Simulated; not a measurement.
# TiOs: further runs on the relaxed cell

The task, for TiOs: compute bands, density of states and charges, compare with the cell as listed and measure the bulk modulus from energies at several volumes.

Computed with an electronic-structure code (DFT PBE, scalar-relativistic, plane waves, PAW, unless a step's input says otherwise).

2 further runs of the same task are left out: 1 that didn't finish, 1 set aside as unsound or not needed.

### 1 The starting structure

It takes space group Pm-3m (No. 221, cubic). The conventional cell has a = 3.095 Å, b = 3.095 Å, c = 3.095 Å, α = 90.00°, β = 90.00°, γ = 90.00°. Around Ti (site symmetry m-3m) lie 8 Os at 2.68 Å. Os (site symmetry m-3m) is surrounded by 8 Ti at 2.68 Å.

Coordinates:

```cif
data_structure
_symmetry_space_group_name_H-M 'Pm-3m'
_symmetry_Int_Tables_number 221
_cell_length_a 3.0948
_cell_length_b 3.0948
_cell_length_c 3.0948
_cell_angle_alpha 90.000
_cell_angle_beta 90.000
_cell_angle_gamma 90.000
_cell_volume 29.64
loop_
_atom_site_label
_atom_site_type_symbol
_atom_site_symmetry_multiplicity
_atom_site_Wyckoff_symbol
_atom_site_fract_x
_atom_site_fract_y
_atom_site_fract_z
_atom_site_occupancy
Ti1 Ti 1 b 0.50000 0.50000 0.50000 1
Os1 Os 1 a 0.00000 0.00000 0.00000 1
```

It is the result of an earlier relaxation at this level (volume 14.82 Å³/atom; gap on the mesh: none (metal)).

### 2 Electronic structure at the relaxed geometry

input.yaml reads:

```yaml
crystal:
  lattice:
    - [3.09475064, 0.0, 0.0]
    - [0.0, 3.09475064, 0.0]
    - [0.0, 0.0, 3.09475064]
  atoms:
    - { symbol: Ti, position: [0.5, 0.5, 0.5] }
    - { symbol: Os, position: [0.0, 0.0, 0.0] }
basis:
  ecutwfc: 420
kpoints:
  mp_grid: { grid: [14, 14, 14] }
  band_path:
    path:
      - [[0.0, 0.0, 0.0], [0.0, 0.5, 0.0], [0.5, 0.5, 0.0], [0.0, 0.0, 0.0], [0.5, 0.5, 0.5], [0.0, 0.5, 0.0]]
      - [[0.5, 0.5, 0.5], [0.5, 0.5, 0.0]]
    npoints: 14
hamiltonian:
  xc: pbe
scf:
  occupations: { method: gaussian, width: 0.1 }
  n_extra_bands: 6
output:
  forces: true
  stress: true
  eigenvalues: true
  populations: true
  dos: { projected: true, de: 0.02, nscf_kmesh: { grid: [21, 21, 21] } }
  bader: true
  write_density: true
  write_potential: true
  elf: true
  volumetric_format: npy
```

On the command line:

```console
dft run input.yaml --threads 1 --pin off --max-ram 2560MiB --backend cpu --events-out ev --progress --plain --runs-dir out
```

Standard output:

```text
Warning: RAYON_NUM_THREADS=1 ignored (pool sized by the plan → 1); use --threads N
scf.n_extra_bands = 6 over 14 filled bands (N_el = 28.0): the run solves 20 bands
Engine: dft, aarch64-unknown-linux-gnu
Pseudopotentials: kind: paw
Pseudopotential: Ti, paw, valence charge 12, recommended cutoff 420 eV (normal), Ti.paw
Pseudopotential: Os, paw, valence charge 16, recommended cutoff 420 eV (normal), Os.paw
Functional definition: PBE
  parameter kappa = 0.804
  parameter beta = 0.06672455060314922
  exchange = pbe_x(kappa = kappa, mu = beta*pi^2/3)
  correlation = pbe_c(beta = beta)
Crystal: 2 atoms, lattice volume = 29.640 Å³
Basis set: ecut = 420 eV, 587 PW (Γ), exchange–correlation on 48×48×48 points (8 copies of the dense FFT grid, shifted against one another)
Bands: 20, of which v1, the nominal top of the filled ones, is band 14 counted from 1 (13 counted from 0)
Symmetry: 48 space group operations
Space group: Pm-3m (ITA 221), of the structure as read, at distance tolerance 3.1e-5 Å
k-points: 120 of 2744
Non-local potential: Ti, projectors of the file, l = 0: 3, l = 1: 2, l = 2: 3, l = 3: 1
Non-local potential: Os, projectors of the file, l = 0: 3, l = 1: 2, l = 2: 2, l = 3: 1
PAW form: soft (Blöchl's): semilocal exchange-correlation on the pseudo side does not see the compensation charge
PAW one-centre angular grid: Ti, 590 points (default); XC on 64 Gauss nodes
PAW one-centre angular grid: Os, 590 points (default); XC on 64 Gauss nodes
Initial density: superposition of atomic densities (neutral atoms: chi_scale 0, normalization atom), corrected by the library's trained network
Initial wavefunctions: pseudopotential atomic-orbital guess
Functional: x = pbe(κ = 0.804, μ = 0.2195149727645171), c = pbe(β = 0.06672455060314922)
SCF iter   1: F=—  HF=-13885.620276 eV  |F-HF|=—  |Δ(HF+E_count)|=         —  Δρ=2.57e-3  dr2=2.62e-3  ethr=1.77e-3  ⟨swp⟩=4.5  Hψ=9245  notcnv=0
preconditioner: auto → none  [metal: Δε(μ)=0.021 eV  Ē_g=5.895 eV  σ=0.100 eV  W_gap=0.12  n_scr=6 (ndim 8)  ℏωp=23.6 eV  f_vac=0.000  D(μ)=0.39/eV (n_scr^D=0)  sad-step TF]
SCF iter   2: F=—  HF=-13885.620675 eV  |F-HF|=—  |Δ(HF+E_count)|=   3.99e-4  Δρ=1.86e-3  dr2=1.62e-3  ethr=9.37e-6  ⟨swp⟩=1.1  Hψ=3377  notcnv=0
SCF iter   3: F=—  HF=-13885.620611 eV  |F-HF|=—  |Δ(HF+E_count)|=   6.36e-5  Δρ=4.74e-4  dr2=1.03e-4  ethr=5.79e-6  ⟨swp⟩=1.2  Hψ=2264  notcnv=0
SCF iter   4: F=—  HF=-13885.620601 eV  |F-HF|=—  |Δ(HF+E_count)|=   1.01e-5  Δρ=1.19e-4  dr2=1.71e-6  ethr=3.68e-7  ⟨swp⟩=2.1  Hψ=2674  notcnv=0
SCF iter   5: F=—  HF=-13885.620603 eV  |F-HF|=—  |Δ(HF+E_count)|=   2.60e-6  Δρ=9.18e-6  dr2=1.17e-8  ethr=6.12e-9  ⟨swp⟩=2.1  Hψ=3370  notcnv=0
SCF iter   6: F=-13885.620603 eV  HF=-13885.620603 eV  |F-HF|=1.09e-11  |Δ(HF+E_count)|=   2.14e-9  Δρ=1.15e-6  dr2=1.76e-10  ethr=4.18e-11  ⟨swp⟩=6.4  Hψ=12581  notcnv=0
SCF 1 converged in 6 iterations: F = -13885.620603 eV  dr2 = 1.76e-10
NSCF: frozen V_eff on 86 k-points
NSCF: frozen V_eff on 286 k-points
SCF converged after 6 iterations
Free energy (F): -13885.620603 eV
Harris-Foulkes:  -13885.620603 eV  (|F-HF|=1.09e-11)
Internal energy: -13885.618603 eV  (E = F + TS)
E sigma→0 (E₀):  -13885.619603 eV
Entropy (-TS):   -0.002001 eV (-1.000 meV/atom)
Fermi energy:    19.986171 eV
--- Per-component energies (eV) ---
  E_band       = -233.987745
  E_kinetic    = 835.690316
  E_local      = -1602.233310  (includes V_loc(G=0)·N_el)
  E_nonlocal   = 3.939119
  E_hartree    = 657.644065
  E_xc         = -365.330438
  E_vxc        = -407.531298  (∫ρ·V_xc dr)
  E_paw        = -10058.562444  (= ΣΔE_a)
  E_vpaw       = -379.141115  (= ΣTr[D̂ρ^β])
  E_aug_tail   = 0.000032  (compensation charges beyond the density's cutoff)
  E_ewald      = -3356.765942
  E_smearing   = -0.002001  (= −TS)
  E_closure    = 0.000000  (closes the sum)
  Σ components = -13885.620603   (vs F -13885.620603, Δ=0.00e0)
--- Forces (eV/Å), atoms counted from 1 ---
  atom   1  Ti     0.00000000    -0.00000000    -0.00000000
  atom   2  Os    -0.00000000     0.00000000     0.00000000
  max |Σ_I F_I| component: 3.68e-30 eV/Å
--- Stress (GPa, compression-positive) ---
       -0.009251      -0.000000       0.000000
       -0.000000      -0.009251       0.000000
        0.000000       0.000000      -0.009251
  P = ⅓ Tr σ = -0.0093 GPa (-0.093 kbar)
--- Band table (eV; the first three rows and the last of 120) ---
  k-point 0: bands = ["-65.8950", "-36.9906", "-25.2791", "-25.2791", "-25.2791", "-13.1400", "-13.1400", "-13.1400", "11.5598", "14.8416", "14.8416", "18.6990", "18.6990", "18.6990", "21.8404", "21.8404", "23.6019", "23.6019", "23.6019", "28.8139"]
  k-point 1: bands = ["-65.8947", "-36.9899", "-25.2856", "-25.2783", "-25.2783", "-13.1521", "-13.1401", "-13.1401", "11.6702", "14.8938", "14.9241", "18.6783", "18.6783", "18.7393", "21.7298", "21.8794", "23.3588", "23.3588", "23.5360", "28.4099"]
  k-point 2: bands = ["-65.8940", "-36.9877", "-25.3039", "-25.2759", "-25.2759", "-13.1857", "-13.1404", "-13.1404", "11.9919", "15.0479", "15.1603", "18.6228", "18.6228", "18.8580", "21.4148", "21.9878", "22.7900", "22.7900", "23.3462", "27.4155"]
  k-point 119: bands = ["-65.8796", "-36.9308", "-25.3921", "-25.3921", "-25.3921", "-13.3306", "-13.3306", "-13.3306", "16.3807", "16.3807", "16.3807", "18.4747", "18.4747", "18.4747", "21.3236", "21.3236", "22.9665", "22.9665", "26.6007", "29.5926"]
--- Löwdin populations: 2 sites ---
  site symbol       q [e]
     0     Ti     11.7467
     1     Os     15.9458
  spilling = 0.010983 (of n_electrons = 28.000000)
--- Bader charges: 2 sites ---
  site symbol  charge [e]  shift [e]
     0     Ti      1.4165     0.0030
     1     Os     -1.4165     0.0030
  estimated error of the sums over rays = 3.7e-4 e
```

It took 21 s on 1 thread of Arm Neoverse V1, shared host; peak memory 0.37 GiB.

By site:

```csv
atom,Löwdin electrons,Bader charge (e),Bader volume (Å³)
Ti1,11.75,+1.42,8.9
Os2,15.95,-1.42,20.7
```

The Löwdin counts miss 0.31 of the 28 electrons, which the atomic orbitals do not span, so they are no charges.

bands.tsv at the labelled points (eV, zero at the Fermi level; the bands nearest the Fermi level):

```
point  band 11  band 12  band 13  band 14  band 15  band 16  band 17  band 18
    Γ    -5.14    -1.29    -1.29    -1.29     1.85     1.85     3.62     3.62
    X    -3.34    -1.60    -1.60    -0.83    -0.09     0.66     0.66     1.92
    M    -3.09    -3.09     0.89     0.89     1.12     1.23     2.14     2.90
    Γ    -5.14    -1.29    -1.29    -1.29     1.85     1.85     3.62     3.62
    R    -3.60    -1.51    -1.51    -1.51     1.34     1.34     2.98     2.98
    X    -3.34    -1.60    -1.60    -0.83    -0.09     0.66     0.66     1.92
    R    -3.60    -1.51    -1.51    -1.51     1.34     1.34     2.98     2.98
    M    -3.09    -3.09     0.89     0.89     1.12     1.23     2.14     2.90
```

States per cell in windows of 1 eV, from dos.tsv and pdos.tsv (zero at the Fermi level):

```csv
from,to,total,Ti 4s,Ti 3d,Os 6s,Os 5d
-8,-7,0.14,0.07,0.00,0.05,0.00
-7,-6,0.28,0.11,0.01,0.12,0.02
-6,-5,0.96,0.14,0.17,0.33,0.30
-5,-4,1.97,0.17,0.44,0.12,1.20
-4,-3,2.47,0.11,0.53,0.06,1.71
-3,-2,2.73,0.02,0.70,0.07,1.87
-2,-1,2.58,0.13,0.79,0.08,1.46
-1,0,0.84,0.06,0.25,0.02,0.41
0,1,0.95,0.02,0.66,0.01,0.21
1,2,4.16,0.04,2.56,0.05,1.44
2,3,2.96,0.03,2.14,0.10,0.64
```

The solved bands begin to run out at 3.5 eV, so nothing above is shown.

A further 16 or so states lie below the table's range.

Density in a lattice plane of the grid's cell (edges 3.09 and 3.09 Å, at 0.000 of the third edge), which holds Os.

Values in e/Å³, 12 rows by 12 columns:
```
7.63 7.07 4.59 1.62 0.59 0.35 0.30 0.35 0.59 1.62 4.59 7.07
5.32 4.59 2.74 1.03 0.49 0.32 0.28 0.32 0.49 1.03 2.74 4.59
1.92 1.62 1.03 0.58 0.37 0.28 0.25 0.28 0.37 0.58 1.03 1.62
0.64 0.59 0.49 0.37 0.28 0.24 0.22 0.24 0.28 0.37 0.49 0.59
0.36 0.35 0.32 0.28 0.24 0.20 0.19 0.20 0.24 0.28 0.32 0.35
0.31 0.30 0.28 0.25 0.22 0.19 0.18 0.19 0.22 0.25 0.28 0.30
0.36 0.35 0.32 0.28 0.24 0.20 0.19 0.20 0.24 0.28 0.32 0.35
0.64 0.59 0.49 0.37 0.28 0.24 0.22 0.24 0.28 0.37 0.49 0.59
1.92 1.62 1.03 0.58 0.37 0.28 0.25 0.28 0.37 0.58 1.03 1.62
5.32 4.59 2.74 1.03 0.49 0.32 0.28 0.32 0.49 1.03 2.74 4.59
7.63 7.07 4.59 1.62 0.59 0.35 0.30 0.35 0.59 1.62 4.59 7.07
7.76 7.63 5.32 1.92 0.64 0.36 0.31 0.36 0.64 1.92 5.32 7.63
```
Columns run along the first of these edges and rows up along the second, over one cell in 12 and 12 even steps from the bottom left corner. Atoms in the plane (fractional): Os at (0.00, 0.00).

ELF in the same plane.

Values, 12 rows by 12 columns:
```
0.48 0.61 0.64 0.41 0.23 0.34 0.47 0.34 0.23 0.41 0.64 0.61
0.62 0.64 0.58 0.36 0.29 0.40 0.48 0.40 0.29 0.36 0.58 0.64
0.41 0.41 0.36 0.31 0.36 0.43 0.46 0.43 0.36 0.31 0.36 0.41
0.21 0.23 0.29 0.36 0.40 0.40 0.39 0.40 0.40 0.36 0.29 0.23
0.31 0.34 0.40 0.43 0.40 0.33 0.30 0.33 0.40 0.43 0.40 0.34
0.46 0.47 0.48 0.46 0.39 0.30 0.24 0.30 0.39 0.46 0.48 0.47
0.31 0.34 0.40 0.43 0.40 0.33 0.30 0.33 0.40 0.43 0.40 0.34
0.21 0.23 0.29 0.36 0.40 0.40 0.39 0.40 0.40 0.36 0.29 0.23
0.41 0.41 0.36 0.31 0.36 0.43 0.46 0.43 0.36 0.31 0.36 0.41
0.62 0.64 0.58 0.36 0.29 0.40 0.48 0.40 0.29 0.36 0.58 0.64
0.48 0.61 0.64 0.41 0.23 0.34 0.47 0.34 0.23 0.41 0.64 0.61
0.23 0.48 0.62 0.41 0.21 0.31 0.46 0.31 0.21 0.41 0.62 0.48
```
Columns run along the first of these edges and rows up along the second, over one cell in 12 and 12 even steps from the bottom left corner. Atoms in the plane (fractional): Os at (0.00, 0.00).

Both are smooth fields of the valence electrons: close to the nuclei they are not physical.

Maxima of ELF outside the ion cores: 0.48 between the atoms, 1.7 Å from Os.

### 3 A run with other settings

input.yaml reads:

```yaml
crystal:
  lattice:
    - [5.84823106, 0.0, 0.0]
    - [0.0, 5.84823106, 0.0]
    - [0.0, 0.0, 5.84823106]
  atoms:
    - { symbol: Ti, position: [0.5, 0.5, 0.5] }
    - { symbol: Os, position: [0.0, 0.0, 0.0] }
basis:
  ecutwfc: 420
kpoints:
  mp_grid: { grid: [14, 14, 14] }
hamiltonian:
  xc: pbe
scf:
  occupations: { method: gaussian, width: 0.1 }
  max_iter: 100
output:
  forces: true
  eigenvalues: true
  stress: true
```

On the command line:

```console
dft run input.yaml --threads 1 --pin off --max-ram 2560MiB --backend cpu --events-out ev --progress --plain --runs-dir out
```

Standard output (excerpt; [...] marks lines left out):

```text
Warning: RAYON_NUM_THREADS=1 ignored (pool sized by the plan → 1); use --threads N
band count auto-derived: 21, from the close of a first SCF at 18 (N_el = 28.0; filled up to band 14; 18 by the electrons, moments and atoms)
[...]
Pseudopotentials: kind: paw
Pseudopotential: Ti, paw, valence charge 12, recommended cutoff 420 eV (normal), Ti.paw
Pseudopotential: Os, paw, valence charge 16, recommended cutoff 420 eV (normal), Os.paw
Functional definition: PBE
[...]
E sigma→0 (E₀):  -13868.533700 eV
Entropy (-TS):   -0.216119 eV (-108.060 meV/atom)
Fermi energy:    -0.441512 eV
[...]
--- Forces (eV/Å), atoms counted from 1 ---
  atom   1  Ti     0.00000000    -0.00000000     0.00000000
  atom   2  Os    -0.00000000    -0.00000000    -0.00000000
[...]
--- Stress (GPa, compression-positive) ---
       -3.145919       0.000000       0.000000
        0.000000      -3.145919       0.000000
        0.000000       0.000000      -3.145919
  P = ⅓ Tr σ = -3.1459 GPa (-31.459 kbar)
--- Band table (eV; the first three rows and the last of 120) ---
[...]
```

Run time: 95 s. Hardware: 1 thread of Arm Neoverse V1, shared host; peak memory 0.66 GiB.

### 4 Can this result be trusted?

The program finished normally, with warnings (scf continued from solved bands). That alone doesn't make the input a sound one.

A unit slip: numbers in bohr are taken as ångström. The shortest distance in the input is 5.06 Å, between atoms 1 (Ti) and 2 (Os).

Fix: convert the lengths to the unit that the input reads.

| run | ending | energy change | pressure (GPa) | gap (eV) | force (eV/Å) | cycles | time |
| --- | --- | --- | --- | --- | --- | --- | --- |
| step 2 | converged | 0 | 0.0 | 0.00 | 0.00 | 6 | 21 s |
| altered | converged | +8.49 eV/atom | -3.1 | 0.00 | 0.00 | 42 | 95 s |

Changing the structure moves the energy by +8.49 eV/atom, and the pressure goes from 0.0 to -3.1 GPa.

### 5 Back to the database's cell

input.yaml reads:

```yaml
crystal:
  lattice:
    - [3.08, 0.0, 0.0]
    - [0.0, 3.08, 0.0]
    - [0.0, 0.0, 3.08]
  atoms:
    - { symbol: Ti, position: [0.5, 0.5, 0.5] }
    - { symbol: Os, position: [0.0, 0.0, 0.0] }
basis:
  ecutwfc: 420
kpoints:
  mp_grid: { grid: [14, 14, 14] }
hamiltonian:
  xc: pbe
scf:
  occupations: { method: gaussian, width: 0.1 }
output:
  forces: true
  stress: true
  eigenvalues: true
  populations: true
```

On the command line:

```console
dft run input.yaml --threads 1 --pin off --max-ram 2560MiB --backend cpu --events-out ev --progress --plain --runs-dir out
```

Standard output (excerpt; [...] marks lines left out):

```text
Warning: RAYON_NUM_THREADS=1 ignored (pool sized by the plan → 1); use --threads N
[...]
Pseudopotentials: kind: paw
Pseudopotential: Ti, paw, valence charge 12, recommended cutoff 420 eV (normal), Ti.paw
Pseudopotential: Os, paw, valence charge 16, recommended cutoff 420 eV (normal), Os.paw
Functional definition: PBE
[...]
Crystal: 2 atoms, lattice volume = 29.218 Å³
[...]
        0.000000       0.000000       3.634857
  P = ⅓ Tr σ = 3.6349 GPa (36.349 kbar)
--- Band table (eV; the first three rows and the last of 120) ---
  k-point 0: bands = ["-65.5632", "-36.6183", "-24.9508", "-24.9508", "-24.9508", "-12.7672", "-12.7672", "-12.7672", "11.8290", "15.0761", "15.0761", "19.0154", "19.0154", "19.0154", "22.2104", "22.2104", "24.0149", "24.0149"]
[...]
--- Löwdin populations: 2 sites ---
  site symbol       q [e]
     0     Ti     11.7548
     1     Os     15.9416
  spilling = 0.010840 (of n_electrons = 28.000000)
```

Wall time 4 s (1 thread of Arm Neoverse V1, shared host); peak memory 0.34 GiB.

Per atom:

| atom | Löwdin electrons |
| --- | --- |
| Ti1 | 11.75 |
| Os2 | 15.94 |

The Löwdin counts miss 0.30 of the 28 electrons, which the atomic orbitals do not span, so they are no charges.

### 6 A run with other settings

Edit input.yaml of step 5 so:

```diff
@@ -15,7 +15,7 @@
 scf:
-  occupations: { method: gaussian, width: 0.1 }
+  occupations: { method: fixed }
+  max_iter: 100
 output:
   forces: true
+  eigenvalues: true
   stress: true
-  eigenvalues: true
-  populations: true
```

On the command line:

```console
dft run input.yaml --threads 1 --pin off --max-ram 2560MiB --backend cpu --events-out ev --progress --plain --runs-dir out
```

Standard output (excerpt; [...] marks lines left out):

```text
Warning: RAYON_NUM_THREADS=1 ignored (pool sized by the plan → 1); use --threads N
[...]
Pseudopotentials: kind: paw
Pseudopotential: Ti, paw, valence charge 12, recommended cutoff 420 eV (normal), Ti.paw
Pseudopotential: Os, paw, valence charge 16, recommended cutoff 420 eV (normal), Os.paw
Functional definition: PBE
[...]
Crystal: 2 atoms, lattice volume = 29.218 Å³
[...]
  atom   2  Os     0.00000000    -0.00000000    -0.00000000
[...]
--- Stress (GPa, compression-positive) ---
        4.825782      -0.000000       0.000000
       -0.000000       4.825782       0.000000
        0.000000       0.000000       4.825782
  P = ⅓ Tr σ = 4.8258 GPa (48.258 kbar)
--- Band table (eV; the first three rows and the last of 120) ---
  k-point 0: bands = ["-65.5945", "-36.6719", "-24.9779", "-24.9779", "-24.9779", "-12.8171", "-12.8171", "-12.8171", "11.8284", "15.0684", "15.0684", "18.9953", "18.9953", "18.9953", "22.1814", "22.1814", "23.9765", "23.9765"]
[...]
```

Run time: 3.9 s. Hardware: 1 thread of Arm Neoverse V1, shared host; peak memory 0.33 GiB.

### 7 Can this result be trusted?

The program finished normally, with warnings (band overlap at count, metallic iterate). That alone doesn't make the input a sound one.

The suspect setting: scf.occupations.method is fixed; scf.occupations.width is missing. The risk: fixed occupations where they can't hold. The run converged, but that does not make its result sound.

The way back: set scf.occupations.method to gaussian and scf.occupations.width to 0.1.

| run | ending | energy change | pressure (GPa) | gap (eV) | force (eV/Å) | cycles | time |
| --- | --- | --- | --- | --- | --- | --- | --- |
| step 5 | converged | 0 | 3.6 | 0.00 | 0.00 | 6 | 4 s |
| altered | converged | +22.3 meV/atom (σ→0) | 4.8 | 0.00 | 0.00 | 6 | 3.9 s |

Changing the smearing moves the energy by +22.3 meV/atom (σ→0 values), and the pressure goes from 3.6 to 4.8 GPa.

(Part 1 of 3 ends here.)
